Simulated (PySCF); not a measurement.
# pentafluorochloroethane (C₂ClF₅): NMR shifts and electronic excitations in gas and solvents, part 1 of 2

Aim: compute the NMR shifts and electronic excitations of pentafluorochloroethane (C₂ClF₅) (`FC(F)(F)C(F)(F)Cl`), and see what a dielectric continuum does where one was used.

Programs: PySCF 2.14.0, with density-fitted response routines of our own. Each step states its level of theory. These are calculated values for one molecule, in the gas phase or a continuum, unless marked as measured. Atoms count from 0, in the outputs and in this text.

**What was measured.**

From NIST CCCBDB Release 22 (SRD 101), experimental dipoles, for the gas: dipole moment 0.52 D.

How close the calculation comes is told below.

## Step 1: Starting geometry

8 atoms, charge 0, multiplicity 1; geometry from: GFN2-xTB. The atoms were then displaced at random by about 0.01 Å, so the start is not that level's minimum.

Bonds of the start (Å): F0–C1 1.31, C1–F2 1.33, C1–F3 1.32, C1–C4 1.56, C4–F5 1.34, C4–F6 1.33, C4–Cl7 1.79.

## Step 2: Geometry optimisation at PBE0-D3(BJ)/def2-TZVP

Job settings and geometry (Å):

```
{"job": {"xc": "PBE0", "basis": "def2-TZVP", "d3": "d3bj", "grid": 2, "shake": 0.01, "kind": "geom"}, "charge": 0, "multiplicity": 1}
F     -1.525400    -0.323670    -0.876230
C     -0.773550    -0.055790     0.165840
F     -1.187540     1.087520     0.709230
F     -0.914690    -1.022510     1.049840
C      0.722640     0.029430    -0.265380
F      0.875340     1.005570    -1.169100
F      1.108020    -1.113860    -0.828140
Cl     1.750320     0.374180     1.161460
```

Run with:

```sh
OMP_NUM_THREADS=1 python probes_run.py task.json out
```

This one command runs all jobs of the session in turn.

The log of the run:

```text
step   0  E = -1035.19518943  max force = 0.011229
step   1  E = -1035.19334633  max force = 0.009096
step   2  E = -1035.19595698  max force = 0.004908
step   3  E = -1035.19633610  max force = 0.002825
step   4  E = -1035.19642298  max force = 0.001792
step   5  E = -1035.19642905  max force = 0.000522
step   6  E = -1035.19643083  max force = 0.000212
optimisation converged
```

It took 2.9 min on 1 thread of Arm Neoverse V1, shared host; peak memory 1.2 GiB.

Step by step: (the energy doesn't fall at every step)

| step | energy from step 0 (eV) | largest force component (eV/Å) |
| --- | --- | --- |
| 0 | 0.0000 | 0.5774 |
| 1 | 0.0502 | 0.4677 |
| 2 | -0.0209 | 0.2524 |
| 3 | -0.0312 | 0.1453 |
| 4 | -0.0336 | 0.0921 |
| 5 | -0.0337 | 0.0268 |
| 6 | -0.0338 | 0.0109 |

Close pairs (by a distance rule), those that changed most:

| bond | before (Å) | after (Å) | change (Å) |
| --- | --- | --- | --- |
| C4–Cl7 | 1.792 | 1.753 | -0.038 |
| F0–C1 | 1.313 | 1.327 | +0.015 |
| C4–F5 | 1.339 | 1.331 | -0.008 |
| C1–C4 | 1.559 | 1.552 | -0.008 |
| C1–F2 | 1.332 | 1.324 | -0.008 |
| C1–F3 | 1.318 | 1.324 | +0.007 |
| C4–F6 | 1.331 | 1.331 | -0.001 |

The next job starts from the end point, and lists it.

```
                         at the end point                value
  point group (found at 0.08 Å tolerance)                   Cs
rotational constants (GHz, main isotopes)  2.362, 1.529, 1.376
                        dipole moment (D)                 0.46
```

## Step 3: Nuclear shieldings: PBE0/pcSseg-2

Job settings and geometry (Å):

```
{"job": {"kind": "nmr", "xc": "PBE0", "basis": "pcSseg-2"}, "charge": 0, "multiplicity": 1}
F     -1.746933    -0.111485    -0.302743
C     -0.651842     0.024664     0.434538
F     -0.700225     1.190093     1.061411
F     -0.612677    -0.951543     1.328293
C      0.591355    -0.039648    -0.491662
F      0.501607     0.939163    -1.388386
F      0.581482    -1.204556    -1.134660
Cl     2.072705     0.124374     0.431964
```

Level: GIAO PBE0/pcSseg-2 NMR shielding, non-relativistic, gas phase.

The log of the run:

```text
coarse grid: 9232 points
cycle   1  E = -1034.9597339991  dE =  1.535e+00  |g| = 1.190e+00  |ddm| = 2.046e+00
cycle   2  E = -1034.5710140768  dE =  3.887e-01  |g| = 2.016e+00  |ddm| = 1.290e+00
cycle   3  E = -1035.1927333293  dE = -6.217e-01  |g| = 5.978e-02  |ddm| = 8.278e-01
cycle   4  E = -1035.1930198706  dE = -2.865e-04  |g| = 4.231e-02  |ddm| = 5.947e-02
cycle   5  E = -1035.1933344688  dE = -3.146e-04  |g| = 1.082e-02  |ddm| = 2.666e-02
cycle   6  E = -1035.1933516262  dE = -1.716e-05  |g| = 2.082e-03  |ddm| = 5.096e-03
cycle   7  E = -1035.1933522115  dE = -5.852e-07  |g| = 5.729e-04  |ddm| = 1.291e-03
final grid: 92184 points
cycle   8  E = -1035.1929803786  dE = -1.087e-04  |g| = 5.671e-03  |ddm| = 3.070e-02
cycle   9  E = -1035.1929769789  dE =  3.400e-06  |g| = 7.007e-03  |ddm| = 5.504e-03
cycle  10  E = -1035.1929845227  dE = -7.544e-06  |g| = 1.077e-03  |ddm| = 3.211e-03
cycle  11  E = -1035.1929846605  dE = -1.378e-07  |g| = 1.798e-04  |ddm| = 5.320e-04
cycle  12  E = -1035.1929846648  dE = -4.333e-09  |g| = 7.043e-05  |ddm| = 1.442e-04
cycle  13  E = -1035.1929846656  dE = -7.585e-10  |g| = 1.702e-05  |ddm| = 3.603e-05
converged SCF energy = -1035.1929846656

GIAO shielding tensors (ppm)
atom      isotropic    diamagn.    paramagn.     s11        s22        s33       span
  0 F      274.455     467.161    -192.705    199.633    273.991    349.743    150.109
  1 C       56.166     241.815    -185.649     43.877     60.665     63.955     20.078
  2 F      268.757     467.291    -198.534    197.446    264.017    344.809    147.364
  3 F      268.679     467.270    -198.592    197.466    263.990    344.580    147.113
  4 C       50.904     241.010    -190.106     29.967     57.493     65.251     35.284
  5 F      256.642     467.165    -210.523    172.396    279.783    317.748    145.351
  6 F      256.555     467.146    -210.590    172.382    279.569    317.715    145.333
  7 Cl     640.019    1146.039    -506.020    372.816    510.947   1036.294    663.479
```

Wall time 37 s (1 thread of Arm Neoverse V1, shared host); peak memory 1.2 GiB.

Shifts follow as δ = σ(reference) − σ, with reference shieldings (ppm) from runs at the same level and on the same kind of geometry: ¹³C TMS 186.0, ¹⁹F CFCl3 174.3, ³⁵Cl HCl 946. The references are single molecules in the gas phase, so shifts against H2O, NH3, PH3, H3PO4 or CFCl3 are not on the usual liquid scales and can be off by tens of ppm. Atoms listed in one row are averaged.

```csv
atoms,environment,σ (ppm),δ (ppm)
C4,fully substituted sp3 carbon bonded to Cl and 2 F,50.9,135.1
C1,CF3 carbon,56.2,129.9
"F5, F6",fluorine of a CF2 group,256.6,-82.3
"F0, F2, F3",fluorine of a CF3 group,270.6,-96.3
Cl7,chlorine bonded to C,640,306
```

The run also stored atomic charges by several schemes (e):

```
     atoms  Mulliken    IAO  Hirshfeld  ESP fit
F0, F2, F3     -0.22  -0.26      -0.08    -0.10
        C1      0.65   0.80       0.23     0.39
        C4      0.51   0.52       0.17    -0.11
    F5, F6     -0.21  -0.26      -0.08    -0.01
       Cl7     -0.08  -0.02      -0.01     0.05
```

Mayer bond orders: F0–C1 1.05, C1–F2 1.06, C1–F3 1.06, C1–C4 0.93, C4–F5 1.04, C4–F6 1.04, C4–Cl7 1.09.

## Step 4: Shielding tensors: KT3/pcSseg-2

Same as in step 3 but for these lines:

```diff
@@ -1,2 +1,2 @@
-{"job": {"kind": "nmr", "xc": "PBE0", "basis": "pcSseg-2"}, "charge": 0, "multiplicity": 1}
+{"job": {"kind": "nmr", "xc": "KT3", "basis": "pcSseg-2", "pop": false}, "charge": 0, "multiplicity": 1}
 F     -1.746933    -0.111485    -0.302743
```

Method: GIAO KT3/pcSseg-2 NMR shielding, non-relativistic, gas phase.

The log of the run:

```text
coarse grid: 9232 points
cycle   1  E = -1045.7087385084  dE =  1.506e+00  |g| = 1.439e+00  |ddm| = 2.039e+00
cycle   2  E = -1044.6498135435  dE =  1.059e+00  |g| = 3.010e+00  |ddm| = 1.729e+00
cycle   3  E = -1046.0119635427  dE = -1.362e+00  |g| = 1.661e-01  |ddm| = 1.281e+00
cycle   4  E = -1046.0153461788  dE = -3.383e-03  |g| = 1.024e-01  |ddm| = 2.029e-01
cycle   5  E = -1046.0172768639  dE = -1.931e-03  |g| = 3.220e-02  |ddm| = 7.787e-02
cycle   6  E = -1046.0174614983  dE = -1.846e-04  |g| = 4.624e-03  |ddm| = 2.185e-02
cycle   7  E = -1046.0174644513  dE = -2.953e-06  |g| = 1.869e-03  |ddm| = 3.711e-03
final grid: 92184 points
cycle   8  E = -1046.0095616772  dE = -5.163e-04  |g| = 4.565e-02  |ddm| = 1.179e-01
cycle   9  E = -1046.0090251236  dE =  5.366e-04  |g| = 7.381e-02  |ddm| = 4.390e-02
cycle  10  E = -1046.0098036768  dE = -7.786e-04  |g| = 8.843e-03  |ddm| = 3.040e-02
cycle  11  E = -1046.0098170081  dE = -1.333e-05  |g| = 1.817e-03  |ddm| = 6.571e-03
cycle  12  E = -1046.0098175932  dE = -5.850e-07  |g| = 5.624e-04  |ddm| = 1.447e-03
cycle  13  E = -1046.0098176542  dE = -6.101e-08  |g| = 9.982e-05  |ddm| = 4.410e-04
cycle  14  E = -1046.0098176560  dE = -1.847e-09  |g| = 2.921e-05  |ddm| = 8.987e-05
cycle  15  E = -1046.0098176562  dE = -1.310e-10  |g| = 9.598e-06  |ddm| = 2.043e-05
converged SCF energy = -1046.0098176562

GIAO shielding tensors (ppm)
atom      isotropic    diamagn.    paramagn.     s11        s22        s33       span
  0 F      263.249     469.253    -206.004    190.815    257.489    341.442    150.628
  1 C       55.130     243.336    -188.207     40.569     60.902     63.918     23.348
  2 F      257.883     469.341    -211.459    188.853    247.684    337.112    148.259
  3 F      257.813     469.319    -211.506    188.876    247.677    336.887    148.011
  4 C       49.097     242.904    -193.807     26.757     56.242     64.293     37.537
  5 F      239.334     469.202    -229.868    155.583    257.917    304.501    148.917
  6 F      239.256     469.180    -229.924    155.563    257.711    304.493    148.930
  7 Cl     643.194    1148.120    -504.926    387.556    512.289   1029.737    642.181
```

Wall time 48 s (1 thread of Arm Neoverse V1, shared host); peak memory 0.97 GiB.

Key values: δ C4 134.1, C1 128.1, F5 -93.8, F0 -114.2 ppm (means over like atoms).

## Step 5: Nuclear shieldings: wB97X-D/pcSseg-2

Same as in step 4 but for these lines:

```diff
@@ -1,2 +1,2 @@
-{"job": {"kind": "nmr", "xc": "KT3", "basis": "pcSseg-2", "pop": false}, "charge": 0, "multiplicity": 1}
+{"job": {"kind": "nmr", "xc": "wB97X-D", "basis": "pcSseg-2", "pop": false}, "charge": 0, "multiplicity": 1}
 F     -1.746933    -0.111485    -0.302743
```

Method: GIAO wB97X-D/pcSseg-2 NMR shielding, non-relativistic, gas phase.

The log of the run:

```text
coarse grid: 9232 points
cycle   1  E = -1035.4089232276  dE =  1.662e+00  |g| = 1.343e+00  |ddm| = 2.012e+00
cycle   2  E = -1035.2494687095  dE =  1.595e-01  |g| = 1.791e+00  |ddm| = 1.292e+00
cycle   3  E = -1035.7248158047  dE = -4.753e-01  |g| = 6.326e-02  |ddm| = 6.922e-01
cycle   4  E = -1035.7254674376  dE = -6.516e-04  |g| = 3.173e-02  |ddm| = 5.342e-02
cycle   5  E = -1035.7256270822  dE = -1.596e-04  |g| = 1.057e-02  |ddm| = 2.075e-02
cycle   6  E = -1035.7256456341  dE = -1.855e-05  |g| = 2.887e-03  |ddm| = 6.772e-03
cycle   7  E = -1035.7256476058  dE = -1.972e-06  |g| = 7.881e-04  |ddm| = 2.709e-03
final grid: 92184 points
cycle   8  E = -1035.7314611260  dE = -2.630e-04  |g| = 1.426e-02  |ddm| = 4.370e-02
cycle   9  E = -1035.7314597954  dE =  1.331e-06  |g| = 1.463e-02  |ddm| = 9.215e-03
cycle  10  E = -1035.7314856588  dE = -2.586e-05  |g| = 1.290e-03  |ddm| = 4.661e-03
cycle  11  E = -1035.7314859443  dE = -2.855e-07  |g| = 4.047e-04  |ddm| = 8.528e-04
cycle  12  E = -1035.7314859740  dE = -2.974e-08  |g| = 9.312e-05  |ddm| = 3.128e-04
cycle  13  E = -1035.7314859757  dE = -1.693e-09  |g| = 3.375e-05  |ddm| = 8.319e-05
cycle  14  E = -1035.7314859759  dE = -2.346e-10  |g| = 7.860e-06  |ddm| = 3.367e-05
converged SCF energy = -1035.7314859759

GIAO shielding tensors (ppm)
atom      isotropic    diamagn.    paramagn.     s11        s22        s33       span
  0 F      277.658     466.769    -189.111    202.623    277.558    352.792    150.169
  1 C       55.975     241.855    -185.879     43.970     60.339     63.617     19.647
  2 F      272.018     466.911    -194.893    200.443    267.722    347.889    147.446
  3 F      271.943     466.888    -194.944    200.469    267.694    347.667    147.198
  4 C       51.052     240.958    -189.906     30.491     58.049     64.617     34.126
  5 F      261.612     466.777    -205.166    177.857    284.875    322.102    144.245
  6 F      261.550     466.758    -205.208    177.888    284.699    322.063    144.176
  7 Cl     632.778    1146.240    -513.462    358.501    498.488   1041.344    682.843
```

Run time: 48 s. Hardware: 1 thread of Arm Neoverse V1, shared host; peak memory 1.3 GiB.

This run: δ C4 135.2, C1 130.3, F5 -76.6, F0 -88.9 ppm (means over like atoms).

## Step 6: Nuclear shieldings: B97-2/pcSseg-2

Same as in step 5 but for these lines:

```diff
@@ -1,2 +1,2 @@
-{"job": {"kind": "nmr", "xc": "wB97X-D", "basis": "pcSseg-2", "pop": false}, "charge": 0, "multiplicity": 1}
+{"job": {"kind": "nmr", "xc": "B97-2", "basis": "pcSseg-2", "pop": false}, "charge": 0, "multiplicity": 1}
 F     -1.746933    -0.111485    -0.302743
```

Level: GIAO B97-2/pcSseg-2 NMR shielding, non-relativistic, gas phase.

The log of the run:

```text
coarse grid: 9232 points
cycle   1  E = -1035.5157284634  dE =  1.526e+00  |g| = 1.250e+00  |ddm| = 2.044e+00
cycle   2  E = -1035.0496301760  dE =  4.661e-01  |g| = 2.171e+00  |ddm| = 1.342e+00
cycle   3  E = -1035.7667549288  dE = -7.171e-01  |g| = 6.686e-02  |ddm| = 8.817e-01
cycle   4  E = -1035.7670822571  dE = -3.273e-04  |g| = 5.051e-02  |ddm| = 7.497e-02
cycle   5  E = -1035.7675572694  dE = -4.750e-04  |g| = 1.108e-02  |ddm| = 3.277e-02
cycle   6  E = -1035.7675759025  dE = -1.863e-05  |g| = 2.243e-03  |ddm| = 6.345e-03
cycle   7  E = -1035.7675765866  dE = -6.841e-07  |g| = 5.924e-04  |ddm| = 1.507e-03
final grid: 92184 points
cycle   8  E = -1035.7516044966  dE = -1.103e-04  |g| = 1.370e-02  |ddm| = 4.182e-02
cycle   9  E = -1035.7515846883  dE =  1.981e-05  |g| = 1.743e-02  |ddm| = 1.027e-02
cycle  10  E = -1035.7516248480  dE = -4.016e-05  |g| = 2.144e-03  |ddm| = 6.409e-03
cycle  11  E = -1035.7516255809  dE = -7.329e-07  |g| = 3.463e-04  |ddm| = 1.324e-03
cycle  12  E = -1035.7516256007  dE = -1.985e-08  |g| = 1.205e-04  |ddm| = 2.711e-04
cycle  13  E = -1035.7516256034  dE = -2.652e-09  |g| = 2.466e-05  |ddm| = 8.579e-05
cycle  14  E = -1035.7516256035  dE = -1.151e-10  |g| = 4.145e-06  |ddm| = 1.742e-05
converged SCF energy = -1035.7516256035

GIAO shielding tensors (ppm)
atom      isotropic    diamagn.    paramagn.     s11        s22        s33       span
  0 F      275.762     467.790    -192.028    201.830    274.056    351.400    149.570
  1 C       56.809     242.133    -185.325     44.429     61.388     64.609     20.181
  2 F      270.658     467.902    -197.244    200.083    265.017    346.875    146.792
  3 F      270.587     467.880    -197.293    200.106    265.000    346.655    146.549
  4 C       51.372     241.335    -189.963     30.408     57.947     65.762     35.355
  5 F      258.118     467.771    -209.653    174.993    279.921    319.441    144.449
  6 F      258.034     467.752    -209.718    174.976    279.707    319.418    144.442
  7 Cl     641.947    1146.630    -504.683    376.324    511.309   1038.208    661.885
```

Wall time 36 s (1 thread of Arm Neoverse V1, shared host); peak memory 1.2 GiB.

Key values: δ C4 134.0, C1 128.6, F5 -82.1, F0 -96.4 ppm (means over like atoms).

## Step 7: Shielding tensors: WP04/pcSseg-2 in chloroform

Same as in step 6 but for these lines:

```diff
@@ -1,2 +1,2 @@
-{"job": {"kind": "nmr", "xc": "B97-2", "basis": "pcSseg-2", "pop": false}, "charge": 0, "multiplicity": 1}
+{"job": {"kind": "nmr", "xc": "WP04", "basis": "pcSseg-2", "pop": false, "solvent": "chloroform"}, "charge": 0, "multiplicity": 1}
 F     -1.746933    -0.111485    -0.302743
```

Method: GIAO WP04/pcSseg-2 NMR shielding, non-relativistic, IEF-PCM chloroform.

The log of the run:

```text
coarse grid: 9232 points
cycle   1  E = -1049.6813571537  dE =  1.563e+00  |g| = 1.734e+00  |ddm| = 2.054e+00
cycle   2  E = -1048.6163507995  dE =  1.065e+00  |g| = 3.204e+00  |ddm| = 1.793e+00
cycle   3  E = -1050.0987132374  dE = -1.482e+00  |g| = 1.823e-01  |ddm| = 1.286e+00
cycle   4  E = -1050.1034790299  dE = -4.766e-03  |g| = 9.194e-02  |ddm| = 1.755e-01
cycle   5  E = -1050.1049839046  dE = -1.505e-03  |g| = 3.126e-02  |ddm| = 6.285e-02
cycle   6  E = -1050.1051475270  dE = -1.636e-04  |g| = 4.150e-03  |ddm| = 1.743e-02
cycle   7  E = -1050.1051497547  dE = -2.228e-06  |g| = 1.357e-03  |ddm| = 2.305e-03
final grid: 92184 points
cycle   8  E = -1050.0940688468  dE = -1.482e-04  |g| = 6.107e-03  |ddm| = 3.845e-02
cycle   9  E = -1050.0940596647  dE =  9.182e-06  |g| = 9.798e-03  |ddm| = 6.372e-03
cycle  10  E = -1050.0940743085  dE = -1.464e-05  |g| = 4.876e-04  |ddm| = 3.975e-03
cycle  11  E = -1050.0940743277  dE = -1.916e-08  |g| = 3.350e-04  |ddm| = 4.324e-04
cycle  12  E = -1050.0940743449  dE = -1.719e-08  |g| = 7.464e-05  |ddm| = 1.728e-04
cycle  13  E = -1050.0940743456  dE = -7.021e-10  |g| = 2.270e-05  |ddm| = 3.923e-05
converged SCF energy = -1050.0940743456

GIAO shielding tensors (ppm)
atom      isotropic    diamagn.    paramagn.     s11        s22        s33       span
  0 F      269.175     470.544    -201.369    190.274    261.019    356.232    165.958
  1 C       40.139     242.004    -201.865     27.645     44.690     48.083     20.438
  2 F      265.148     470.557    -205.409    189.445    253.428    352.570    163.125
  3 F      265.105     470.534    -205.429    189.498    253.432    352.386    162.887
  4 C       32.387     241.272    -208.885      8.418     38.330     50.411     41.993
  5 F      254.233     470.513    -216.280    169.290    269.469    323.939    154.649
  6 F      254.129     470.490    -216.361    169.251    269.212    323.925    154.674
  7 Cl     571.595    1149.947    -578.353    269.252    407.490   1038.041    768.789
```

Wall time 35 s (1 thread of Arm Neoverse V1, shared host); peak memory 1.2 GiB.

In short: δ C4 142.7, C1 135.0, F5 -75.2, F0 -87.5 ppm (means over like atoms).

## Step 8: Nuclear shieldings: wB97X-D/pcSseg-2 in chloroform

Same as in step 7 but for these lines:

```diff
@@ -1,2 +1,2 @@
-{"job": {"kind": "nmr", "xc": "WP04", "basis": "pcSseg-2", "pop": false, "solvent": "chloroform"}, "charge": 0, "multiplicity": 1}
+{"job": {"kind": "nmr", "xc": "wB97X-D", "basis": "pcSseg-2", "pop": false, "solvent": "chloroform"}, "charge": 0, "multiplicity": 1}
 F     -1.746933    -0.111485    -0.302743
```

With the program's defaults for keys left out, this is: GIAO wB97X-D/pcSseg-2 NMR shielding, non-relativistic, IEF-PCM chloroform.

The log of the run:

```text
coarse grid: 9232 points
cycle   1  E = -1035.4129016566  dE =  1.658e+00  |g| = 1.334e+00  |ddm| = 2.011e+00
cycle   2  E = -1035.2702302526  dE =  1.427e-01  |g| = 1.755e+00  |ddm| = 1.259e+00
cycle   3  E = -1035.7256564307  dE = -4.554e-01  |g| = 6.518e-02  |ddm| = 6.629e-01
cycle   4  E = -1035.7263420369  dE = -6.856e-04  |g| = 3.301e-02  |ddm| = 5.377e-02
cycle   5  E = -1035.7265160102  dE = -1.740e-04  |g| = 9.962e-03  |ddm| = 2.132e-02
cycle   6  E = -1035.7265331390  dE = -1.713e-05  |g| = 2.952e-03  |ddm| = 6.804e-03
cycle   7  E = -1035.7265351898  dE = -2.051e-06  |g| = 8.217e-04  |ddm| = 2.786e-03
final grid: 92184 points
cycle   8  E = -1035.7323274899  dE = -2.630e-04  |g| = 1.427e-02  |ddm| = 4.369e-02
cycle   9  E = -1035.7323263603  dE =  1.130e-06  |g| = 1.463e-02  |ddm| = 9.249e-03
cycle  10  E = -1035.7323522008  dE = -2.584e-05  |g| = 1.242e-03  |ddm| = 4.595e-03
cycle  11  E = -1035.7323524703  dE = -2.695e-07  |g| = 3.949e-04  |ddm| = 8.226e-04
cycle  12  E = -1035.7323525001  dE = -2.981e-08  |g| = 8.935e-05  |ddm| = 3.131e-04
cycle  13  E = -1035.7323525018  dE = -1.651e-09  |g| = 3.572e-05  |ddm| = 8.437e-05
cycle  14  E = -1035.7323525021  dE = -2.756e-10  |g| = 8.401e-06  |ddm| = 3.777e-05
converged SCF energy = -1035.7323525021

GIAO shielding tensors (ppm)
atom      isotropic    diamagn.    paramagn.     s11        s22        s33       span
  0 F      278.260     466.895    -188.635    203.115    278.315    353.349    150.233
  1 C       55.970     241.736    -185.765     44.075     60.287     63.548     19.473
  2 F      272.400     467.028    -194.628    200.730    268.166    348.304    147.574
  3 F      272.327     467.006    -194.680    200.759    268.136    348.085    147.326
  4 C       51.065     240.859    -189.794     30.393     58.041     64.761     34.368
  5 F      262.566     466.913    -204.348    178.895    285.977    322.825    143.930
  6 F      262.492     466.892    -204.400    178.912    285.790    322.775    143.863
  7 Cl     630.033    1146.188    -516.155    354.362    494.726   1041.011    686.649
```

Wall time 48 s (1 thread of Arm Neoverse V1, shared host); peak memory 1.3 GiB.

This run: δ C4 136.0, C1 131.1, F5 -75.4, F0 -87.2 ppm (means over like atoms).

(Continued in part 2 of 2.)
